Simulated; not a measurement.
# AlGaN2: exchanged sites, part 2 of 4

Aim: for AlGaN2, find the cost of antisite disorder.

DFT PBE, scalar-relativistic, plane waves, PAW.

## (5) The final cell at tighter settings

Contents of input.yaml:

```yaml
crystal:
  lattice:
    - [-1.587914, 2.748397, -5.143477]
    - [-1.583307, 2.744298, 5.139867]
    - [6.344935, 0.00144, 0.002842]
  atoms:
    - { symbol: Ga, position: [0.0002225457, 0.9999051066, 0.501847266] }
    - { symbol: Al, position: [0.5020217349, 0.4983050242, 0.5006990872] }
    - { symbol: Ga, position: [0.003213495, 0.9978758046, 0.0008265222] }
    - { symbol: Al, position: [0.4986021213, 0.4997185449, 0.0012347253] }
    - { symbol: Ga, position: [0.9162067284, 0.4159051076, 0.3338188408] }
    - { symbol: Al, position: [0.4191338432, 0.9154074843, 0.334908427] }
    - { symbol: Al, position: [0.9151954235, 0.4163253274, 0.8343625263] }
    - { symbol: Ga, position: [0.4202809299, 0.9148956122, 0.834815327] }
    - { symbol: "N", position: [0.1150690591, 0.2325010411, 0.3373923975] }
    - { symbol: "N", position: [0.5983382327, 0.7202678411, 0.3312096603] }
    - { symbol: "N", position: [0.1086980626, 0.2371327014, 0.8380592582] }
    - { symbol: "N", position: [0.6044314174, 0.715332557, 0.8304964722] }
    - { symbol: "N", position: [0.1954674977, 0.812857944, 0.4981247509] }
    - { symbol: "N", position: [0.6848990686, 0.3068151065, 0.5042943453] }
    - { symbol: "N", position: [0.1916970738, 0.8025716389, 0.0050040417] }
    - { symbol: "N", position: [0.688420591, 0.3168338435, 0.9974560552] }
basis:
  ecutwfc: 420
kpoints:
  mp_grid: { grid: [5, 5, 4] }
hamiltonian:
  xc: pbe
scf:
  occupations: { method: gaussian, width: 0.02 }
  n_extra_bands: 8
output:
  forces: true
  stress: true
  eigenvalues: true
  populations: true
  dos:
    method: { smearing: { sigma: 0.1, scheme: gaussian } }
    projected: true
    de: 0.02
  write_density: true
  write_potential: true
  elf: true
  volumetric_format: npy
```

Launch:

```
> dft run input.yaml --threads 4 --pin off --max-ram 9216MiB --backend cpu --events-out ev --progress --plain --runs-dir out
```

The log of the run:

```text
Warning: RAYON_NUM_THREADS=4 ignored (pool sized by the plan → 4); use --threads N
scf.n_extra_bands = 8 over 52 filled bands (N_el = 104.0): the run solves 60 bands
Engine: dft, x86_64-unknown-linux-gnu
Pseudopotentials: kind: paw
Pseudopotential: Ga, paw, valence charge 13, recommended cutoff 420 eV (normal), Ga.paw
Pseudopotential: Al, paw, valence charge 3, recommended cutoff 420 eV (normal), Al.paw
Pseudopotential: N, paw, valence charge 5, recommended cutoff 420 eV (normal), N.paw
Functional definition: PBE
  parameter kappa = 0.804
  parameter beta = 0.06672455060314922
  exchange = pbe_x(kappa = kappa, mu = beta*pi^2/3)
  correlation = pbe_c(beta = beta)
Crystal: 16 atoms, lattice volume = 179.215 Å³
Basis set: ecut = 420 eV, 3525 PW (Γ), exchange–correlation on 90×90×90 points (8 copies of the dense FFT grid, shifted against one another)
Bands: 60, of which v1, the nominal top of the filled ones, is band 52 counted from 1 (51 counted from 0)
Symmetry: 1 space group operations
Space group: P1 (ITA 1), of the structure as read, at distance tolerance 5.6e-5 Å
k-points: 51 of 100 (time reversal used)
Non-local potential: Ga, projectors of the file, l = 0: 2, l = 1: 2, l = 2: 3, l = 3: 1
Non-local potential: Al, projectors of the file, l = 0: 2, l = 1: 2, l = 2: 1
Non-local potential: N, projectors of the file, l = 0: 2, l = 1: 2, l = 2: 1
PAW form: soft (Blöchl's): semilocal exchange-correlation on the pseudo side does not see the compensation charge
PAW one-centre angular grid: Ga, 590 points (default); XC on 64 Gauss nodes
PAW one-centre angular grid: Al, 110 points (default); XC on 64 Gauss nodes
PAW one-centre angular grid: N, 110 points (default); XC on 64 Gauss nodes
Initial density: superposition of atomic densities (neutral atoms: chi_scale 0, normalization atom), corrected by the library's trained network
Initial wavefunctions: pseudopotential atomic-orbital guess
Functional: x = pbe(κ = 0.804, μ = 0.2195149727645171), c = pbe(β = 0.06672455060314922)
SCF iter   1: F=—  HF=-20368.590951 eV  |F-HF|=—  |Δ(HF+E_count)|=         —  Δρ=1.37e-3  dr2=5.03e-3  ethr=1.77e-3  ⟨swp⟩=6.9  Hψ=13318  notcnv=0
preconditioner: auto → Resta (q_TF=auto, 2.492 Å⁻¹)  ε∞=5.0  [insulator: Δε(μ)=2.762 eV  Ē_g=14.176 eV  σ=0.020 eV  W_gap=1.00  n_scr=46 (ndim 8)  ℏωp=28.3 eV  f_vac=0.000  D(μ)=0.00/eV (n_scr^D=0)  ε∞_Penn≈5.0]
SCF iter   2: F=—  HF=-20368.590929 eV  |F-HF|=—  |Δ(HF+E_count)|=   2.18e-5  Δρ=7.30e-4  dr2=1.01e-3  ethr=4.84e-6  ⟨swp⟩=2.0  Hψ=5326  notcnv=0  defer=136
SCF iter   3: F=—  HF=-20368.591134 eV  |F-HF|=—  |Δ(HF+E_count)|=   2.04e-4  Δρ=2.79e-4  dr2=2.63e-4  ethr=9.72e-7  ⟨swp⟩=2.4  Hψ=4650  notcnv=0  defer=136
SCF iter   4: F=—  HF=-20368.591144 eV  |F-HF|=—  |Δ(HF+E_count)|=   1.07e-5  Δρ=7.57e-5  dr2=1.15e-5  ethr=2.53e-7  ⟨swp⟩=2.0  Hψ=4140  notcnv=0  defer=136
SCF iter   5: F=—  HF=-20368.591142 eV  |F-HF|=—  |Δ(HF+E_count)|=   2.33e-6  Δρ=3.63e-5  dr2=1.72e-6  ethr=1.11e-8  ⟨swp⟩=2.0  Hψ=5554  notcnv=0  defer=136
SCF iter   6: F=—  HF=-20368.591142 eV  |F-HF|=—  |Δ(HF+E_count)|=   2.43e-7  Δρ=1.21e-5  dr2=2.08e-7  ethr=1.65e-9  ⟨swp⟩=2.0  Hψ=5564  notcnv=0  defer=136
SCF iter   7: F=-20368.591142 eV  HF=-20368.591142 eV  |F-HF|=9.91e-9  |Δ(HF+E_count)|=   3.23e-8  Δρ=4.58e-6  dr2=3.01e-8  ethr=9.62e-11  ⟨swp⟩=13.0  Hψ=21482  notcnv=0
SCF 1 converged in 7 iterations: F = -20368.591142 eV  dr2 = 3.01e-8
SCF converged after 7 iterations
Free energy (F): -20368.591142 eV
Harris-Foulkes:  -20368.591142 eV  (|F-HF|=9.91e-9)
Internal energy: -20368.591142 eV  (E = F + TS)
E sigma→0 (E₀):  -20368.591142 eV
Fermi energy:    9.538449 eV
--- Per-component energies (eV) ---
  E_band       = -22.332507
  E_kinetic    = 1618.522194
  E_local      = -10124.115280  (includes V_loc(G=0)·N_el)
  E_nonlocal   = 2118.475600
  E_hartree    = 4586.605282
  E_xc         = -919.990854
  E_vxc        = -965.110599  (∫ρ·V_xc dr)
  E_paw        = -10862.039302  (= ΣΔE_a)
  E_vpaw       = -1843.319577  (= ΣTr[D̂ρ^β])
  E_aug_tail   = 0.000452  (compensation charges beyond the density's cutoff)
  E_ewald      = -6786.049234
  E_smearing   = -0.000000  (= −TS)
  E_closure    = -0.000000  (closes the sum)
  Σ components = -20368.591142   (vs F -20368.591142, Δ=0.00e0)
--- Forces (eV/Å), atoms counted from 1 ---
  atom   1  Ga    -0.00036862    -0.00922436    -0.00963010
  atom   2  Al    -0.01372303     0.00182016    -0.00834703
  atom   3  Ga     0.00292093     0.00971354     0.00002197
  atom   4  Al     0.02106510    -0.00260479     0.01345301
  atom   5  Ga     0.00230271    -0.00746618    -0.00940482
  atom   6  Al     0.00042866     0.01047783    -0.00815317
  atom   7  Al    -0.00886118    -0.02391320     0.01306393
  atom   8  Ga    -0.01143699    -0.00274826     0.00439934
  atom   9  N     -0.00268165     0.00447656     0.01143962
  atom  10  N      0.00636358    -0.00379868    -0.00592602
  atom  11  N      0.01160904     0.00921334    -0.02147750
  atom  12  N     -0.00258770     0.00498532     0.01198828
  atom  13  N      0.00165819     0.00814128     0.01517706
  atom  14  N      0.00461964    -0.00671803    -0.00301917
  atom  15  N     -0.00048901     0.01018348     0.01619636
  atom  16  N     -0.01081881    -0.00253961    -0.01974093
  max |Σ_I F_I| component: 4.08e-5 eV/Å
--- Stress (GPa, compression-positive) ---
       -0.018341       0.010175      -0.083192
        0.010169      -0.024028       0.082888
       -0.083194       0.082893      -0.123565
  P = ⅓ Tr σ = -0.0553 GPa (-0.553 kbar)
--- Band table (eV; the first three rows and the last of 51) ---
  k-point 0: bands = ["-7.2463", "-6.3065", "-6.2883", "-6.0397", "-5.9775", "-5.9194", "-5.7250", "-5.5755", "-4.9622", "-4.9321", "-4.9296", "-4.9102", "-4.8862", "-4.8766", "-4.8397", "-4.8214", "-4.8053", "-4.8005", "-4.7669", "-4.7510", "-4.7257", "-4.2044", "-4.1737", "-3.8671", "-3.8315", "-3.6386", "-3.6009", "-3.3298", "1.5989", "1.9195", "2.0891", "2.1681", "2.3818", "2.6243", "3.6424", "4.4994", "5.8244", "6.1199", "6.4792", "6.4860", "6.5055", "6.5228", "6.5250", "6.5513", "6.5996", "6.6014", "7.2905", "7.3047", "7.3488", "8.0491", "8.0873", "8.1562", "10.9207", "12.6890", "12.8785", "12.9509", "13.0456", "13.4714", "13.5105", "13.9360"]
  k-point 1: bands = ["-7.0844", "-6.3689", "-6.2939", "-6.0372", "-5.9741", "-5.9195", "-5.8047", "-5.5554", "-4.9517", "-4.9289", "-4.9257", "-4.9039", "-4.8837", "-4.8666", "-4.8379", "-4.8266", "-4.8129", "-4.7994", "-4.7797", "-4.7657", "-4.7417", "-4.4634", "-4.1550", "-3.8417", "-3.8350", "-3.7550", "-3.6087", "-3.2516", "1.8264", "2.2409", "2.3947", "2.4336", "2.6475", "3.0603", "3.7281", "4.3069", "5.6834", "5.6993", "5.7188", "5.7310", "6.0259", "6.2982", "6.6833", "6.7731", "6.8090", "6.8356", "6.9597", "7.0415", "7.1538", "7.4502", "7.9711", "8.0396", "11.8404", "13.3599", "13.3846", "13.4842", "13.6591", "13.7833", "14.1915", "14.3108"]
  k-point 2: bands = ["-6.7125", "-6.6690", "-6.2827", "-6.0341", "-5.9671", "-5.9220", "-5.8778", "-5.5428", "-4.9324", "-4.9296", "-4.9055", "-4.9006", "-4.8724", "-4.8520", "-4.8385", "-4.8307", "-4.8069", "-4.7922", "-4.7860", "-4.7734", "-4.7604", "-4.7467", "-4.1410", "-3.8304", "-3.8227", "-3.8042", "-3.5607", "-3.3169", "2.3394", "2.3820", "2.7707", "2.7907", "3.0745", "3.1170", "4.5064", "4.5434", "5.0382", "5.0641", "5.0747", "5.0887", "5.5771", "5.6095", "6.4478", "6.4746", "6.8193", "6.8329", "6.8914", "6.8959", "7.6209", "7.6325", "7.7118", "7.7367", "13.0687", "13.1180", "14.0641", "14.0733", "14.4125", "14.4778", "14.8458", "14.8475"]
  k-point 50: bands = ["-6.8624", "-6.3500", "-6.2899", "-6.1765", "-6.0057", "-5.9533", "-5.7471", "-5.5930", "-4.9478", "-4.9374", "-4.9229", "-4.8959", "-4.8787", "-4.8631", "-4.8479", "-4.8162", "-4.8041", "-4.7946", "-4.7721", "-4.7517", "-4.7309", "-4.4505", "-4.3203", "-4.1013", "-3.9291", "-3.7424", "-3.4926", "-3.3077", "2.0976", "2.3136", "2.5411", "2.9327", "3.0618", "3.4132", "3.6430", "4.7208", "4.8822", "5.3200", "5.5637", "5.9328", "6.0507", "6.0790", "6.4208", "6.5334", "6.7361", "6.7917", "6.9467", "7.0616", "7.1578", "7.3454", "7.5959", "7.7970", "12.6840", "13.0255", "13.1267", "13.4591", "13.8851", "14.1325", "14.1848", "14.4877"]
--- Löwdin populations: 16 sites ---
  site symbol       q [e]
     0     Ga     12.2534
     1     Al      1.8934
     2     Ga     12.2533
     3     Al      1.8927
     4     Ga     12.2534
     5     Al      1.8934
     6     Al      1.8927
     7     Ga     12.2533
     8      N      5.8102
     9      N      5.9440
    10      N      5.8760
    11      N      5.8804
    12      N      5.8102
    13      N      5.9440
    14      N      5.8804
    15      N      5.8760
  spilling = 0.003780 (of n_electrons = 104.000000)
```

Wall time 18 s (4 threads of Intel Xeon at 2.70GHz, shared host); peak memory 0.8 GiB.

Site by site:

```
atom  Löwdin electrons
 Ga1             12.25
 Al2              1.89
 Ga3             12.25
 Al4              1.89
 Ga5             12.25
 Al6              1.89
 Al7              1.89
 Ga8             12.25
  N9              5.81
 N10              5.94
 N11              5.88
 N12              5.88
 N13              5.81
 N14              5.94
 N15              5.88
 N16              5.88
```

The Löwdin counts miss 0.39 of the 104 electrons, which the atomic orbitals do not span, so they are no charges.

States per atom in windows of 1 eV from the Fermi level (dos.tsv, pdos.tsv; Gaussians of 0.1 eV), as far up as the solved bands hold all states:

```csv
from,to,total,N 2p,Ga 4p,Al 3p,Ga 4s,N 2s
-8,-7,0.170,0.093,0.011,0.013,0.041,0.004
-7,-6,0.463,0.270,0.033,0.028,0.067,0.022
-6,-5,0.323,0.203,0.031,0.024,0.016,0.021
-5,-4,0.403,0.278,0.040,0.036,0.012,0.014
-4,-3,0.628,0.483,0.053,0.052,0.010,0.010
-3,-2,0.807,0.682,0.054,0.039,0.005,0.005
-2,-1,0.206,0.186,0.009,0.003,0.000,0.000
-1,0,0.000,0.000,0.000,0.000,0.000,0.000
0,1,0.000,0.000,0.000,0.000,0.000,0.000
1,2,0.001,0.000,0.000,0.000,0.000,0.001
2,3,0.023,0.004,0.002,0.001,0.005,0.008
```

The projections are the largest ones alone and need not add up to the total; deeper states lie under the table's range.

Axes a, b and c in the maps are those of this run's conventional cell (a, b, c = 6.342, 10.991, 6.038 Å).

Density in a lattice plane of the grid's cell (edges 6.34 and 6.04 Å, at 0.000 of the third edge), which holds Ga and Al and N.

Ten even steps from ' ' (0.06 e/Å³) to '@' (52.25 e/Å³):
```
--..                                        ..--
                                                
                                                
                                                
                                                
                                                
                                                
                                                
                                                
                                                
                                                
                                                
                                                
                                                
                                                
                                                
                                                
                                                
====..                                        ..
@@==                                          ==
```
Columns run along the first of these edges and rows up along the second, over one cell in 24 and 20 even steps from the bottom left corner. Atoms in the plane (fractional): Ga at (0.00, 0.01), Al at (0.50, 1.00), N at (0.19, 0.39), N at (0.69, 0.37).

ELF in the same plane.

Values, 12 rows by 12 columns:
```
0.09 0.26 0.63 0.74 0.64 0.02 0.02 0.62 0.74 0.64 0.25 0.10
0.19 0.51 0.67 0.66 0.33 0.07 0.30 0.62 0.63 0.47 0.19 0.22
0.21 0.50 0.52 0.27 0.10 0.08 0.21 0.40 0.37 0.17 0.09 0.10
0.15 0.30 0.16 0.09 0.09 0.09 0.15 0.19 0.14 0.07 0.06 0.08
0.13 0.16 0.39 0.54 0.50 0.27 0.19 0.19 0.25 0.43 0.46 0.32
0.12 0.67 0.83 0.75 0.77 0.29 0.22 0.27 0.73 0.78 0.81 0.61
0.40 0.84 0.40 0.50 0.73 0.21 0.21 0.72 0.53 0.53 0.84 0.39
0.63 0.77 0.40 0.79 0.45 0.15 0.50 0.77 0.25 0.77 0.64 0.15
0.56 0.78 0.77 0.51 0.11 0.14 0.66 0.87 0.85 0.67 0.17 0.13
0.25 0.27 0.24 0.14 0.05 0.16 0.67 0.87 0.66 0.15 0.06 0.14
0.07 0.07 0.21 0.22 0.25 0.14 0.07 0.07 0.17 0.27 0.22 0.20
0.41 0.09 0.29 0.58 0.64 0.05 0.07 0.07 0.66 0.60 0.29 0.09
```
Columns run along the first of these edges and rows up along the second, over one cell in 12 and 12 even steps from the bottom left corner. Atoms in the plane (fractional): Ga at (0.00, 0.01), Al at (0.50, 1.00), N at (0.19, 0.39), N at (0.69, 0.37).

Both are smooth fields of the valence electrons: close to the nuclei they are not physical.

Maxima of ELF outside the ion cores: 0.90 on the N–Al line, 0.7 Å from N; 0.85 on the N–Ga line, 0.7 Å from N; 0.84 in the shell around N, 0.6 Å from N.

In this step's main run the largest force is 0.03 eV/Å and the pressure -0.1 GPa.

Neighbours within 1.2 times the sum of the covalent radii, but none from a metal cation to another cation:

| atom → neighbour | mean count | mean length (Å) | spread (Å) |
| --- | --- | --- | --- |
| Ga → N | 4.00 | 1.96 | 0.01 |
| Al → N | 4.00 | 1.91 | 0.01 |
| N → Ga | 2.00 | 1.96 | 0.01 |
| N → Al | 2.00 | 1.91 | 0.01 |

Coordination numbers: Ga 4-fold × 4; Al 4-fold × 4; N 4-fold × 8.

Angles between such bonds (mean ± spread): 109 ± 2° at Ga, 109 ± 2° at Al, 109 ± 2° at N.

- energy over the crystal (meV/atom): -3.1
- energy an exchange (eV): -0.02
- volume over the crystal's (ratio): 1.000
- gap on the mesh (eV): 2.76

## (6) Cell: Al and Ga exchanged on 1 pairs of sites drawn at random in a supercell of the crystal

In a supercell of the relaxed crystal with 16 atoms, 1 Al and as many Ga trade places (25 % of the Al sites); all atoms are shaken by 0.02 Å.

The cell holds 4 Al, 4 Ga, 8 N: a = 6.042 Å, b = 6.042 Å, c = 6.344 Å, α = 105.22°, β = 105.22°, γ = 116.67°.

## (7) Relaxation without symmetry, coarse mesh

A cheap relaxation: coarse mesh, no symmetry, loose thresholds.

Contents of input.yaml:

```yaml
crystal:
  lattice:
    - [-1.5861060108, 2.747216197, -5.1427996613]
    - [-1.5861060108, 2.747216197, 5.1427996613]
    - [6.3444240434, -1.0e-10, 0.0]
  atoms:
    - { symbol: Al, position: [0.0074734941, 0.0005794406, 0.5029145448] }
    - { symbol: Al, position: [0.4986930538, 0.4969592722, 0.5014188353] }
    - { symbol: Al, position: [0.9975729586, 0.9950451016, 0.9951696897] }
    - { symbol: Ga, position: [0.5074691496, 0.5061713238, 0.0048553093] }
    - { symbol: Ga, position: [0.9196912246, 0.4170998745, 0.3346436839] }
    - { symbol: Al, position: [0.4236345587, 0.9123024858, 0.3325028046] }
    - { symbol: Ga, position: [0.9207248698, 0.4120525532, 0.8315048335] }
    - { symbol: Ga, position: [0.4210158837, 0.9151409697, 0.832123727] }
    - { symbol: "N", position: [0.1173715713, 0.2272819958, 0.3354809978] }
    - { symbol: "N", position: [0.6100121885, 0.725171693, 0.3374774448] }
    - { symbol: "N", position: [0.1075114942, 0.2262980214, 0.8359802401] }
    - { symbol: "N", position: [0.6177778779, 0.7245049772, 0.8326272097] }
    - { symbol: "N", position: [0.1843596362, 0.8125474262, 0.5024660032] }
    - { symbol: "N", position: [0.6918757438, 0.314490607, 0.5002590527] }
    - { symbol: "N", position: [0.1929466596, 0.8171770639, 0.9988123076] }
    - { symbol: "N", position: [0.6834274994, 0.31066891, 0.9912741664] }
  symmetry: { detect: false }
basis:
  ecutwfc: 420
kpoints:
  mp_grid: { grid: [3, 3, 3], shift: [0.0, 0.0, 0.0] }
hamiltonian:
  xc: pbe
scf:
  occupations: { method: gaussian, width: 0.1 }
  lower_state_search: "off"
output:
  forces: true
  stress: true
  eigenvalues: true
relax:
  adjacent_minimum: "off"
  f_tol: 0.04
  max_steps: 50
  cell: { stress_tol: 0.3 }
```

Launch:

```
> dft run input.yaml --threads 4 --pin off --max-ram 9216MiB --backend cpu --events-out ev --progress --plain --runs-dir out
```

The log of the run (excerpt; [...] marks lines left out):

```text
Warning: RAYON_NUM_THREADS=4 ignored (pool sized by the plan → 4); use --threads N
[...]
[... 5 set-up lines as earlier in the session ...]
[...]
Crystal: 16 atoms, lattice volume = 179.273 Å³
[...]
relax step   4: F+E_penalty+E_count = -20368.56753731 eV  Δ(F+E_penalty+E_count) = +5.904e-5 eV  max|allowed force component| = 3.237e-2 eV/Å  Δτ_max = 0.0000 Å  P = -0.044 GPa  Ω = 179.211 Å³  stress off target by 1.66e-1 GPa  SCF on the basis re-selected at this cell (its energy is not [...]
```

(Continued in part 3 of 4.)
